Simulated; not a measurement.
# GaAs: rattled cells

Aim: for GaAs, compute energies and forces of randomly disturbed cells.

Program: an electronic-structure code. Level of theory: DFT PBE, scalar-relativistic, plane waves, PAW. These are calculated values, not measurements.

2 further runs of the same task are left out: 1 that didn't finish, 1 set aside as unsound or not needed.

### 1 The starting structure

The structure is cubic, space group F-43m (No. 216). The conventional cell has a = 5.745 Å, b = 5.745 Å, c = 5.745 Å, α = 90.00°, β = 90.00°, γ = 90.00°. Around Ga (site symmetry -43m) lie 4 As at 2.49 Å. As (site symmetry -43m) is surrounded by 4 Ga at 2.49 Å.

As a file:

```
Ga As
1.0
     5.74538    0.00000    0.00000
     0.00000   -5.74538    0.00000
     0.00000    0.00000   -5.74538
Ga As
4 4
Cartesian
  0.0000 0.0000 0.0000
  2.8727 -2.8727 0.0000
  2.8727 0.0000 -2.8727
  0.0000 -2.8727 -2.8727
  4.3090 -4.3090 -4.3090
  1.4363 -1.4363 -4.3090
  1.4363 -4.3090 -1.4363
  4.3090 -1.4363 -1.4363
```

It is built from the cell relaxed beforehand with the same method (23.71 Å³/atom).

### 2 Zero of energy

The cell is repeated 4 times, 8 atoms in all. Reference values: F = -34559.4414 eV; pressure -0.01 GPa; largest force 0.000 eV/Å; gap on the mesh 0.16 eV. It was computed beforehand with the settings of the runs below.

### 3 Setting up rattled cells

All atoms are moved at random with no net shift, in some cells together with a random strain.

### 4 Point rms move = 0.111 Å

File input.yaml:

```yaml
crystal:
  lattice:
    - [5.7453845347, 0.0, 0.0]
    - [0.0, -5.7453845347, 0.0]
    - [0.0, 0.0, -5.7453845347]
  atoms:
    - { symbol: Ga, position: [-0.0088789297, -0.0123421577, -0.0119156409] }
    - { symbol: Ga, position: [0.4947409796, 0.5132656148, 0.0095209532] }
    - { symbol: Ga, position: [0.4930845595, -0.0151633056, 0.4998625653] }
    - { symbol: Ga, position: [0.0063153511, 0.4864410936, 0.5049254965] }
    - { symbol: As, position: [0.7683810427, 0.7537827066, 0.7449601491] }
    - { symbol: As, position: [0.2557061557, 0.2461993078, 0.7377396802] }
    - { symbol: As, position: [0.2605898767, 0.7535222046, 0.2601639417] }
    - { symbol: As, position: [0.7300609643, 0.2742945359, 0.2547428548] }
basis:
  ecutwfc: 420
kpoints:
  mp_grid: { grid: [6, 6, 6] }
hamiltonian:
  xc: pbe
scf:
  occupations: { method: gaussian, width: 0.03 }
output:
  forces: true
  stress: true
  eigenvalues: true
```

The run is started by

```console
dft run input.yaml --threads 2 --pin off --max-ram 5120MiB --backend cpu --events-out ev --progress --plain --runs-dir out
```

Log, cut to the lines that bear on the results:

```text
Warning: RAYON_NUM_THREADS=2 ignored (pool sized by the plan → 2); use --threads N
[...]
Pseudopotentials: kind: paw
Pseudopotential: Ga, paw, valence charge 13, recommended cutoff 420 eV (normal), Ga.paw
Pseudopotential: As, paw, valence charge 15, recommended cutoff 420 eV (normal), As.paw
Functional definition: PBE
[...]
Crystal: 8 atoms, lattice volume = 189.652 Å³
Basis set: ecut = 420 eV, 3743 PW (Γ), exchange–correlation on 80×80×80 points (8 copies of the dense FFT grid, shifted against one another)
Bands: 68, of which v1, the nominal top of the filled ones, is band 56 counted from 1 (55 counted from 0)
Symmetry: 1 space group operations
Space group: P1 (ITA 1), of the structure as read, at distance tolerance 5.7e-5 Å
k-points: 112 of 216 (time reversal used)
[...]
SCF iter   1: F=—  HF=-34558.888935 eV  |F-HF|=—  |Δ(HF+E_count)|=         —  Δρ=1.76e-3  dr2=1.03e-2  ethr=1.77e-3  ⟨swp⟩=6.2  Hψ=26417  notcnv=0  defer=15
[...]
SCF iter   8: F=-34558.883872 eV  HF=-34558.883872 eV  |F-HF|=6.35e-9  |Δ(HF+E_count)|=   2.43e-7  Δρ=2.88e-6  dr2=1.18e-8  ethr=8.93e-11  ⟨swp⟩=8.2  Hψ=29811  notcnv=0
[...]
SCF converged after 8 iterations
Free energy (F): -34558.883872 eV
[...]
E sigma→0 (E₀):  -34558.883868 eV
Entropy (-TS):   -0.000008 eV (-0.001 meV/atom)
Fermi energy:    7.741237 eV
[...]
--- Forces (eV/Å), atoms counted from 1 ---
  atom   1  Ga     0.70813341    -1.46186956    -1.19426814
  atom   2  Ga     0.13676320     0.04935698     1.05446517
  atom   3  Ga     1.08921699    -1.00762418    -0.27229807
  atom   4  Ga    -0.11800716    -0.40985702     0.48808996
  atom   5  As    -1.20327826     0.87584744     0.29565433
  atom   6  As     0.03421681     0.14871842    -1.16152440
  atom   7  As    -1.48808063     0.31660097     0.72238323
  atom   8  As     0.84102694     1.48883626     0.06750006
[...]
--- Stress (GPa, compression-positive) ---
        0.943840       0.080595      -1.806105
        0.080595       1.009912       1.304528
       -1.806105       1.304528       1.022452
  P = ⅓ Tr σ = 0.9921 GPa (9.921 kbar)
--- Band table (eV; the first three rows and the last of 112) ---
[...]
```

Run time: 98 s. Hardware: 2 threads of Intel Xeon at 2.50GHz (Skylake/Cascade Lake), shared host; peak memory 1.2 GiB.

### 5 Variant: lower_state_search standard, accuracy low, ecutwfc left out

input.yaml: that of step 4 with these lines changed.

```diff
@@ -14,4 +14,2 @@
     - { symbol: As, position: [0.7300609643, 0.2742945359, 0.2547428548] }
-basis:
-  ecutwfc: 420
 kpoints:
@@ -22,5 +20,7 @@
   occupations: { method: gaussian, width: 0.03 }
+  lower_state_search: standard
 output:
   forces: true
+  eigenvalues: true
   stress: true
-  eigenvalues: true
+accuracy: low
```

The run is started by

```console
dft run input.yaml --threads 2 --pin off --max-ram 5120MiB --backend cpu --events-out ev --progress --plain --runs-dir out
```

Log, cut to the lines that bear on the results:

```text
Warning: RAYON_NUM_THREADS=2 ignored (pool sized by the plan → 2); use --threads N
[...]
[... 4 set-up lines as earlier in the session ...]
[...]
Crystal: 8 atoms, lattice volume = 189.652 Å³
Basis set: ecut = 420 eV, 3743 PW (Γ), exchange–correlation on 80×80×80 points (8 copies of the dense FFT grid, shifted against one another)
Bands: 68, of which v1, the nominal top of the filled ones, is band 56 counted from 1 (55 counted from 0)
[... 2 set-up lines as earlier in the session ...]
k-points: 112 of 216 (time reversal used)
[...]
SCF converged after 8 iterations
Free energy (F): -34558.883872 eV
[...]
E sigma→0 (E₀):  -34558.883868 eV
Entropy (-TS):   -0.000008 eV (-0.001 meV/atom)
Fermi energy:    7.741237 eV
[...]
--- Forces (eV/Å), atoms counted from 1 ---
  atom   1  Ga     0.70813341    -1.46186956    -1.19426814
  atom   2  Ga     0.13676320     0.04935698     1.05446517
  atom   3  Ga     1.08921699    -1.00762418    -0.27229807
  atom   4  Ga    -0.11800716    -0.40985702     0.48808996
  atom   5  As    -1.20327826     0.87584744     0.29565433
  atom   6  As     0.03421681     0.14871842    -1.16152440
  atom   7  As    -1.48808063     0.31660097     0.72238323
  atom   8  As     0.84102694     1.48883626     0.06750006
[...]
--- Stress (GPa, compression-positive) ---
        0.943840       0.080595      -1.806105
        0.080595       1.009912       1.304528
       -1.806105       1.304528       1.022452
  P = ⅓ Tr σ = 0.9921 GPa (9.921 kbar)
--- Band table (eV; the first three rows and the last of 112) ---
[...]
```

Wall time 1.7 min (2 threads of Intel Xeon at 2.50GHz (Skylake/Cascade Lake), shared host); peak memory 1.2 GiB.

```tsv
run	ending	energy change	pressure (GPa)	gap (eV)	force (eV/Å)	cycles	time
step 4	converged	0	1.0	0.11	2.02	8	98 s
variant	converged	0.0 meV/atom	1.0	0.11	2.02	8	1.7 min
```

The changed input (search for lower states) leaves the energy the same to the digits printed.

### 6 Point rms move = 0.232 Å

File input.yaml:

```yaml
crystal:
  lattice:
    - [5.6997266635, 0.2533729772, -0.313925131]
    - [-0.2533729772, -5.4209247284, -0.0153072224]
    - [0.313925131, -0.0153072224, -5.6129657762]
  atoms:
    - { symbol: Ga, position: [-0.012290834, -0.0081790644, -0.0173453141] }
    - { symbol: Ga, position: [0.5081191126, 0.5103709072, 0.0082290036] }
    - { symbol: Ga, position: [0.5247228986, 0.0064456383, 0.4686688084] }
    - { symbol: Ga, position: [0.0321893513, 0.5020176027, 0.4846811668] }
    - { symbol: As, position: [0.7536729224, 0.7249393305, 0.7389547215] }
    - { symbol: As, position: [0.2280643261, 0.228563535, 0.795126351] }
    - { symbol: As, position: [0.2396630915, 0.8122345578, 0.2671780567] }
    - { symbol: As, position: [0.7258591315, 0.223607493, 0.2545072061] }
basis:
  ecutwfc: 420
kpoints:
  mp_grid: { grid: [6, 6, 6] }
hamiltonian:
  xc: pbe
scf:
  occupations: { method: gaussian, width: 0.03 }
output:
  forces: true
  stress: true
  eigenvalues: true
```

The run is started by

```console
dft run input.yaml --threads 2 --pin off --max-ram 5120MiB --backend cpu --events-out ev --progress --plain --runs-dir out
```

Log, cut to the lines that bear on the results:

```text
Warning: RAYON_NUM_THREADS=2 ignored (pool sized by the plan → 2); use --threads N
[...]
[... 4 set-up lines as earlier in the session ...]
[...]
Crystal: 8 atoms, lattice volume = 172.530 Å³
Basis set: ecut = 420 eV, 3371 PW (Γ), exchange–correlation on 80×80×80 points (8 copies of the dense FFT grid, shifted against one another)
Bands: 68, of which v1, the nominal top of the filled ones, is band 56 counted from 1 (55 counted from 0)
[... 1 set-up line as earlier in the session ...]
Space group: P1 (ITA 1), of the structure as read, at distance tolerance 5.6e-5 Å
k-points: 112 of 216 (time reversal used)
[...]
SCF iter   7: F=-34553.911780 eV  HF=-34553.911780 eV  |F-HF|=2.89e-8  |Δ(HF+E_count)|=   1.43e-7  Δρ=5.49e-6  dr2=5.11e-8  ethr=8.93e-11  ⟨swp⟩=8.5  Hψ=31787  notcnv=0
[...]
SCF converged after 7 iterations
Free energy (F): -34553.911780 eV
[...]
E sigma→0 (E₀):  -34553.911780 eV
Fermi energy:    9.044142 eV
[...]
--- Forces (eV/Å), atoms counted from 1 ---
  atom   1  Ga    -4.36864560     4.09749946    -3.41983831
  atom   2  Ga    -2.19357469     1.22564234    -1.75743528
  atom   3  Ga    -5.63514045     5.98332664    -8.95675618
  atom   4  Ga    -1.01651042     2.20532524    -1.21158312
  atom   5  As     0.68387284    -1.44517625     1.71532292
  atom   6  As     5.39051222    -5.11538923     4.89939826
  atom   7  As     0.16502715     1.08578950     2.19819551
  atom   8  As     6.97442391    -8.03705001     6.53270828
[...]
--- Stress (GPa, compression-positive) ---
       16.723212     -19.273315      16.283105
      -19.273312      18.205597     -12.928439
       16.283104     -12.928441      15.728766
  P = ⅓ Tr σ = 16.8859 GPa (168.859 kbar)
--- Band table (eV; the first three rows and the last of 112) ---
[...]
```

Wall time 99 s (2 threads of Intel Xeon at 2.50GHz (Skylake/Cascade Lake), shared host); peak memory 1.1 GiB.

### 7 rms move = 0.038 Å

File input.yaml:

```yaml
crystal:
  lattice:
    - [5.6734399391, -0.0353848191, 0.0278371999]
    - [0.0353848191, -5.6821090446, -0.0665642722]
    - [-0.0278371999, -0.0665642722, -5.6639334231]
  atoms:
    - { symbol: Ga, position: [-0.003757676, -6.84845e-05, 0.0011346637] }
    - { symbol: Ga, position: [0.4960859643, 0.5023282184, -0.0036272803] }
    - { symbol: Ga, position: [0.4993450188, 0.0033654161, 0.4999897916] }
    - { symbol: Ga, position: [0.001783481, 0.4973476103, 0.5051479784] }
    - { symbol: As, position: [0.7577247191, 0.7548535871, 0.746888663] }
    - { symbol: As, position: [0.253946294, 0.2408839296, 0.7466787899] }
    - { symbol: As, position: [0.2455688289, 0.7543179168, 0.2522615607] }
    - { symbol: As, position: [0.7493033699, 0.2469718062, 0.251525833] }
basis:
  ecutwfc: 420
kpoints:
  mp_grid: { grid: [6, 6, 6] }
hamiltonian:
  xc: pbe
scf:
  occupations: { method: gaussian, width: 0.03 }
output:
  forces: true
  stress: true
  eigenvalues: true
```

The run is started by

```console
dft run input.yaml --threads 2 --pin off --max-ram 5120MiB --backend cpu --events-out ev --progress --plain --runs-dir out
```

Log, cut to the lines that bear on the results:

```text
[...]
SCF converged after 8 iterations
Free energy (F): -34559.305490 eV
[...]
E sigma→0 (E₀):  -34559.305490 eV
Fermi energy:    8.301931 eV
[...]
--- Forces (eV/Å), atoms counted from 1 ---
  atom   1  Ga    -0.00593880    -0.19031529     0.07085434
  atom   2  Ga     0.06281780    -0.11909446    -0.02081917
  atom   3  Ga     0.04908376     0.32948856     0.28804779
  atom   4  Ga    -0.12577041    -0.01716343     0.34403153
  atom   5  As    -0.34926108     0.38635405    -0.21712897
  atom   6  As    -0.09931899    -0.37445202    -0.50227275
  atom   7  As     0.37472927     0.39179802    -0.04853736
  atom   8  As     0.09365510    -0.40661713     0.08582399
[...]
--- Stress (GPa, compression-positive) ---
        2.631166       1.163001      -0.533191
        1.163001       2.539458      -1.285306
       -0.533191      -1.285306       2.766956
  P = ⅓ Tr σ = 2.6459 GPa (26.459 kbar)
--- Band table (eV; the first three rows and the last of 112) ---
[...]
```

Wall time 1.8 min (2 threads of Intel Xeon at 2.50GHz (Skylake/Cascade Lake), shared host); peak memory 1.1 GiB.

[end of part 1 of 2]
